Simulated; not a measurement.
**Ta2C: an energy map of one atom**

Aim: for Ta2C, map the energy of atom 3 (C) over a plane.

Method: DFT PBEsol, scalar-relativistic, plane waves, PAW.

1 further run of the same task is left out (set aside as unsound or not needed). Runs told in other sessions of the task aren't counted.

## Step 1: The starting structure

It takes space group P-3m1 (No. 164, trigonal). The conventional cell has a = 3.095 Å, b = 3.095 Å, c = 4.921 Å, α = 90.00°, β = 90.00°, γ = 120.00°. Ta (site symmetry 3m) is surrounded by 3 C at 2.18 Å. C (site symmetry -3m) is surrounded by 6 Ta at 2.18 Å.

Coordinates:

```cif
data_structure
_symmetry_space_group_name_H-M 'P 1'
_symmetry_Int_Tables_number 1
_cell_length_a 3.0953
_cell_length_b 3.0953
_cell_length_c 4.9211
_cell_angle_alpha 90.000
_cell_angle_beta 90.000
_cell_angle_gamma 120.000
_cell_volume 40.83
loop_
_atom_site_label
_atom_site_type_symbol
_atom_site_fract_x
_atom_site_fract_y
_atom_site_fract_z
_atom_site_occupancy
Ta1 Ta 0.33333 0.66667 0.25288 1
Ta2 Ta 0.66667 0.33333 0.74712 1
C1 C 0.00000 0.00000 0.00000 1
```

This cell was relaxed beforehand with the same method: volume 13.61 Å³/atom, gap on the mesh none (metal).

## Step 2: The reference cell

Reference values: F = -19861.6782 eV; pressure 0.00 GPa; largest force 0.005 eV/Å; gap on the mesh none (metal). It was computed beforehand with the settings of the runs below.

## Step 3: Setting up an energy map of one atom

Atom 3 (C) is moved by p along (1.000, 0.000, 0.000) and q along (0.000, 0.000, 1.000) (Å), all else fixed; its images in the other cells move with it. Points alike by symmetry are run once.

## Step 4: At p = -0.300, q = -0.300

The input, input.yaml:

```yaml
crystal:
  lattice:
    - [3.0953007044, 0.0, 0.0]
    - [-1.5476503522, 2.6806090424, 0.0]
    - [0.0, 0.0, 4.9210802796]
  atoms:
    - { symbol: Ta, position: [0.3333333333, 0.6666666667, 0.2528761934] }
    - { symbol: Ta, position: [0.6666666667, 0.3333333333, 0.7471238066] }
    - { symbol: C, position: [-0.0969211164, 0.0, -0.0609622243] }
basis:
  ecutwfc: 420
kpoints:
  mp_grid: { grid: [18, 18, 10] }
hamiltonian:
  xc: pbesol
scf:
  occupations: { method: gaussian, width: 0.15 }
output:
  forces: true
  stress: true
  eigenvalues: true
```

Command:

```console
dft run input.yaml --threads 2 --pin off --max-ram 5120MiB --backend cpu --events-out ev --progress --plain --runs-dir out
```

The log of the run, cut to the lines that bear on the results:

```text
Warning: RAYON_NUM_THREADS=2 ignored (pool sized by the plan → 2); use --threads N
[...]
Pseudopotentials: kind: paw
Pseudopotential: Ta, paw, valence charge 13, recommended cutoff 420 eV (normal), Ta.paw
Pseudopotential: C, paw, valence charge 4, recommended cutoff 420 eV (normal), C.paw
Functional definition: PBEsol
[...]
Crystal: 3 atoms, lattice volume = 40.832 Å³
Basis set: ecut = 420 eV, 785 PW (Γ), exchange–correlation on 48×48×72 points (8 copies of the dense FFT grid, shifted against one another)
Bands: 19, of which v1, the nominal top of the filled ones, is band 15 counted from 1 (14 counted from 0)
Symmetry: 1 space group operations
Space group: P1 (ITA 1), of the structure as read, at distance tolerance 3.4e-5 Å
k-points: 1624 of 3240 (time reversal used)
[...]
SCF iter   1: F=—  HF=-19859.888044 eV  |F-HF|=—  |Δ(HF+E_count)|=         —  Δρ=7.86e-3  dr2=3.05e-2  ethr=1.77e-3  ⟨swp⟩=5.0  Hψ=143073  notcnv=0
[...]
SCF iter   6: F=-19859.881435 eV  HF=-19859.881435 eV  |F-HF|=5.18e-8  |Δ(HF+E_count)|=   1.63e-7  Δρ=9.08e-6  dr2=6.71e-8  ethr=3.33e-10  ⟨swp⟩=6.0  Hψ=139802  notcnv=0
[...]
SCF converged after 6 iterations
Free energy (F): -19859.881435 eV
[...]
E sigma→0 (E₀):  -19859.877784 eV
Entropy (-TS):   -0.007302 eV (-2.434 meV/atom)
Fermi energy:    18.567705 eV
[...]
--- Forces (eV/Å), atoms counted from 1 ---
  atom   1  Ta    -1.55802260    -0.30979994    -1.32326341
  atom   2  Ta    -5.21261865     1.71931959    -5.00628306
  atom   3  C      6.77072061    -1.40954864     6.32960916
[...]
--- Stress (GPa, compression-positive) ---
       19.275048     -15.846383      13.160207
      -15.846384      14.038221      -7.673332
       13.160206      -7.673330      15.034151
  P = ⅓ Tr σ = 16.1158 GPa (161.158 kbar)
--- Band table (eV; the first three rows and the last of 1624) ---
  k-point 0: bands = ["-49.2186", "-48.8596", "-16.1793", "-15.4970", "-15.4647", "-15.3826", "-15.2164", "-15.1729", "5.5900", "11.5521", "14.4001", "14.4466", "15.5991", "17.7740", "19.0355", "19.1509", "19.3281", "19.6576", "21.3732"]
[...]
```

It took 13 s on 2 threads of AMD EPYC 9R45 (Zen 5), shared host; peak memory 1.5 GiB.

## Step 5: At p = -0.300, q = 0.000

Changes to input.yaml since step 4:

```diff
@@ -8,3 +8,3 @@
     - { symbol: Ta, position: [0.6666666667, 0.3333333333, 0.7471238066] }
-    - { symbol: C, position: [-0.0969211164, 0.0, -0.0609622243] }
+    - { symbol: C, position: [-0.0969211164, 0.0, 0.0] }
 basis:
```

Command:

```console
dft run input.yaml --threads 2 --pin off --max-ram 5120MiB --backend cpu --events-out ev --progress --plain --runs-dir out
```

The log of the run, cut to the lines that bear on the results:

```text
[...]
SCF converged after 6 iterations
Free energy (F): -19860.834465 eV
[...]
E sigma→0 (E₀):  -19860.830718 eV
Entropy (-TS):   -0.007494 eV (-2.498 meV/atom)
Fermi energy:    18.531374 eV
[...]
--- Forces (eV/Å), atoms counted from 1 ---
  atom   1  Ta    -2.77653058    -0.72486718     1.10141527
  atom   2  Ta    -2.77653058     0.72486718    -1.10141527
  atom   3  C      5.55309668     0.00000000     0.00000000
[...]
--- Stress (GPa, compression-positive) ---
        9.873978       0.000000       0.000000
        0.000000       3.924528      -6.427380
        0.000000      -6.427380       9.611921
  P = ⅓ Tr σ = 7.8035 GPa (78.035 kbar)
--- Band table (eV; the first three rows and the last of 866) ---
  k-point 0: bands = ["-49.1040", "-49.0308", "-16.1728", "-15.4557", "-15.4422", "-15.3136", "-15.3048", "-15.2285", "5.6169", "11.6625", "14.7843", "14.8672", "15.7945", "18.4433", "18.5057", "19.0977", "19.4075", "19.4576", "21.2886"]
[...]
```

It took 7 s on 2 threads of AMD EPYC 9R45 (Zen 5), shared host; peak memory 0.96 GiB.

## Step 6: Point p = 0.000, q = -0.300

Changes to input.yaml since step 5:

```diff
@@ -8,3 +8,3 @@
     - { symbol: Ta, position: [0.6666666667, 0.3333333333, 0.7471238066] }
-    - { symbol: C, position: [-0.0969211164, 0.0, 0.0] }
+    - { symbol: C, position: [0.0, 0.0, -0.0609622243] }
 basis:
```

Command:

```console
dft run input.yaml --threads 2 --pin off --max-ram 5120MiB --backend cpu --events-out ev --progress --plain --runs-dir out
```

The log of the run, cut to the lines that bear on the results:

```text
Warning: RAYON_NUM_THREADS=2 ignored (pool sized by the plan → 2); use --threads N
[...]
Pseudopotentials: kind: paw
Pseudopotential: Ta, paw, valence charge 13, recommended cutoff 420 eV (normal), Ta.paw
Pseudopotential: C, paw, valence charge 4, recommended cutoff 420 eV (normal), C.paw
Functional definition: PBEsol
[...]
Crystal: 3 atoms, lattice volume = 40.832 Å³
Basis set: ecut = 420 eV, 785 PW (Γ), exchange–correlation on 48×48×72 points (8 copies of the dense FFT grid, shifted against one another)
Bands: 19, of which v1, the nominal top of the filled ones, is band 15 counted from 1 (14 counted from 0)
Symmetry: 6 space group operations
Space group: P3m1 (ITA 156), of the structure as read, at distance tolerance 3.4e-5 Å
k-points: 330 of 3240 (time reversal used)
[...]
SCF iter   1: F=—  HF=-19860.896161 eV  |F-HF|=—  |Δ(HF+E_count)|=         —  Δρ=7.38e-3  dr2=3.47e-2  ethr=1.77e-3  ⟨swp⟩=5.0  Hψ=28565  notcnv=0
[...]
SCF iter   6: F=-19860.888076 eV  HF=-19860.888076 eV  |F-HF|=1.96e-8  |Δ(HF+E_count)|=   7.75e-8  Δρ=6.26e-6  dr2=2.79e-8  ethr=3.33e-10  ⟨swp⟩=5.8  Hψ=26572  notcnv=0
[...]
SCF converged after 6 iterations
Free energy (F): -19860.888076 eV
[...]
E sigma→0 (E₀):  -19860.884193 eV
Entropy (-TS):   -0.007766 eV (-2.589 meV/atom)
Fermi energy:    18.585061 eV
[...]
--- Forces (eV/Å), atoms counted from 1 ---
  atom   1  Ta     0.00000000    -0.00000000    -1.98127840
  atom   2  Ta    -0.00000000     0.00000000    -3.17847306
  atom   3  C      0.00000000    -0.00000000     5.15978178
[...]
--- Stress (GPa, compression-positive) ---
        8.335447       0.000000      -0.000000
        0.000000       8.335447       0.000000
       -0.000000       0.000000       5.591622
  P = ⅓ Tr σ = 7.4208 GPa (74.208 kbar)
--- Band table (eV; the first three rows and the last of 330) ---
  k-point 0: bands = ["-49.2169", "-48.9293", "-16.1550", "-15.4517", "-15.4517", "-15.3131", "-15.3131", "-15.2193", "5.5311", "11.6284", "14.4471", "14.4471", "15.5254", "18.1178", "19.1668", "19.1668", "19.7179", "19.7179", "21.2731"]
[...]
```

Wall time 2.8 s (2 threads of AMD EPYC 9R45 (Zen 5), shared host); peak memory 0.59 GiB.

## Step 7: At p = -0.300, q = -0.150

Changes to input.yaml since step 6:

```diff
@@ -8,3 +8,3 @@
     - { symbol: Ta, position: [0.6666666667, 0.3333333333, 0.7471238066] }
-    - { symbol: C, position: [0.0, 0.0, -0.0609622243] }
+    - { symbol: C, position: [-0.0969211164, 0.0, -0.0304811122] }
 basis:
```

Command:

```console
dft run input.yaml --threads 2 --pin off --max-ram 5120MiB --backend cpu --events-out ev --progress --plain --runs-dir out
```

The log of the run, cut to the lines that bear on the results:

```text
Warning: RAYON_NUM_THREADS=2 ignored (pool sized by the plan → 2); use --threads N
[...]
Pseudopotentials: kind: paw
Pseudopotential: Ta, paw, valence charge 13, recommended cutoff 420 eV (normal), Ta.paw
Pseudopotential: C, paw, valence charge 4, recommended cutoff 420 eV (normal), C.paw
Functional definition: PBEsol
[...]
Crystal: 3 atoms, lattice volume = 40.832 Å³
Basis set: ecut = 420 eV, 785 PW (Γ), exchange–correlation on 48×48×72 points (8 copies of the dense FFT grid, shifted against one another)
Bands: 19, of which v1, the nominal top of the filled ones, is band 15 counted from 1 (14 counted from 0)
Symmetry: 1 space group operations
Space group: P1 (ITA 1), of the structure as read, at distance tolerance 3.4e-5 Å
k-points: 1624 of 3240 (time reversal used)
[...]
SCF iter   1: F=—  HF=-19860.600411 eV  |F-HF|=—  |Δ(HF+E_count)|=         —  Δρ=6.92e-3  dr2=1.56e-2  ethr=1.77e-3  ⟨swp⟩=5.0  Hψ=141108  notcnv=0
[...]
SCF iter   6: F=-19860.596347 eV  HF=-19860.596347 eV  |F-HF|=3.56e-8  |Δ(HF+E_count)|=   1.64e-7  Δρ=7.39e-6  dr2=4.75e-8  ethr=3.33e-10  ⟨swp⟩=5.9  Hψ=133802  notcnv=0
[...]
SCF converged after 6 iterations
Free energy (F): -19860.596347 eV
[...]
E sigma→0 (E₀):  -19860.592792 eV
Entropy (-TS):   -0.007109 eV (-2.370 meV/atom)
Fermi energy:    18.544847 eV
[...]
--- Forces (eV/Å), atoms counted from 1 ---
  atom   1  Ta    -2.11986848    -0.47752914    -0.29632112
  atom   2  Ta    -3.72417714     1.12185664    -2.88479459
  atom   3  C      5.84403436    -0.64432955     3.18113679
[...]
--- Stress (GPa, compression-positive) ---
       12.103144      -7.342570       6.430426
       -7.342571       6.522766      -6.787528
        6.430426      -6.787527      11.153977
  P = ⅓ Tr σ = 9.9266 GPa (99.266 kbar)
--- Band table (eV; the first three rows and the last of 1624) ---
  k-point 0: bands = ["-49.1584", "-48.9621", "-16.1746", "-15.4653", "-15.4519", "-15.3460", "-15.2650", "-15.2141", "5.6112", "11.6298", "14.6961", "14.7424", "15.7372", "18.0823", "18.8204", "19.1124", "19.3615", "19.5362", "21.3100"]
[...]
```

It took 13 s on 2 threads of AMD EPYC 9R45 (Zen 5), shared host; peak memory 1.5 GiB.

(Continued in part 2 of 2.)
